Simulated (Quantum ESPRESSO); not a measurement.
Runs of Quantum ESPRESSO 7.5 on HfTeS. The structure is trigonal, space group P3m1 (No. 156). Conventional cell: a = 3.815 Å, b = 3.815 Å, c = 6.606 Å, α = 90.00°, β = 90.00°, γ = 120.00°. Hf (site symmetry 3m) has 3 S at 2.54 Å and 3 Te at 2.89 Å as nearest neighbours. Around Te (site symmetry 3m) lie 3 Hf at 2.89 Å. S (site symmetry 3m) is surrounded by 3 Hf at 2.54 Å. The cell comes from a database or a generator and needn't be the stable form of this composition.

| task | level | potentials or basis | cell | k mesh | cutoff (eV) | form of the LDA correlation | SCF threshold | symmetry | mesh quality | gap on the mesh (eV) | pressure (GPa) | V0 of scaled cells (Å³/atom) | B0 (GPa) | largest force (eV/Å) |
| --- | --- | --- | --- | --- | --- | --- | --- | --- | --- | --- | --- | --- | --- | --- |
| equation of state | LDA | GBRV 1.5 LDA | as given | 8 × 8 × 4 | 612 | PZ81 | 6e-10 Ry | - | not flagged | - | - | (a) | 83 | - |
| equation of state | r2SCAN | SG15 PBE 1.2 | as given | 4 × 4 × 2 | 952 | - | 1e-08 Ry | off | coarse | - | - | 27.16 | 76 | - |
| single point | PBEsol | GBRV 1.5 PBEsol | as given | 8 × 8 × 4 | 612 | - | 6e-10 Ry | - | not flagged | none | -2.0 | - | - | 0.11 |
| band structure | r2SCAN | SG15 PBE 1.2 | as given | 6 × 6 × 3 | 952 | - | 1e-08 Ry | off | not flagged | - | -2.0 | - | - | (b) |
| band structure | LDA | GBRV 1.5 LDA | as given | 8 × 8 × 4 | 612 | PZ81 | 6e-10 Ry | - | not flagged | none | -4.0 | - | - | 0.27 |
| band structure | PBEsol | GBRV 1.5 PBEsol | as given | 8 × 8 × 4 | 612 | - | 6e-10 Ry | - | not flagged | none | -2.0 | - | - | 0.11 |
| single point | PBEsol | GBRV 1.5 PBEsol | atoms moved at random, drawn with an rms of 0.05 Å | 8 × 8 × 4 | 612 | - | 6e-10 Ry | - | not flagged | none | -1.3 | - | - | 0.64 |

Alike in all rows: no spin polarisation; smearing fermi-dirac 0.05 eV.

**Question.** Fill in the values left out.

**Answer.** (a) 26.35; (b) 0.17.

Caveats: some runs use coarse meshes; spin-orbit coupling is left out, which moves the levels of the heavy elements (some runs); the cell was scaled at fixed shape and fractional positions, which overstates the stiffness of a crystal with free parameters, most of all of layers and chains (some runs); the potentials were made for another functional, which shifts forces and pressure (some runs); this functional lacks dispersion, which binds the layers, so the pressure and a relaxed spacing across them are unreliable (some runs).

A k mesh can miss the band edges, and the runs leave out spin-orbit coupling on Hf, Te.

A gap of «none» marks a metal or a gap under the smearing width.

The runs don't all hold the same shells in valence.

Wall times with 3 atoms in the input: PBEsol single point (2 runs), 36 to 86 s each; PBEsol band structure, 71 s; LDA band structure, 73 s; LDA equation of state, 4.1 min; r2SCAN band structure, 12 min; r2SCAN equation of state, 23 min. They ran on 2 MPI ranks of Arm Neoverse V1. Launch command of the longest: `OMP_NUM_THREADS=1 mpirun -n 2 pw.x -nk 2 -in pw.in > pw.out`. This isn't a like-for-like benchmark. The hosts were shared, so the times are rough.
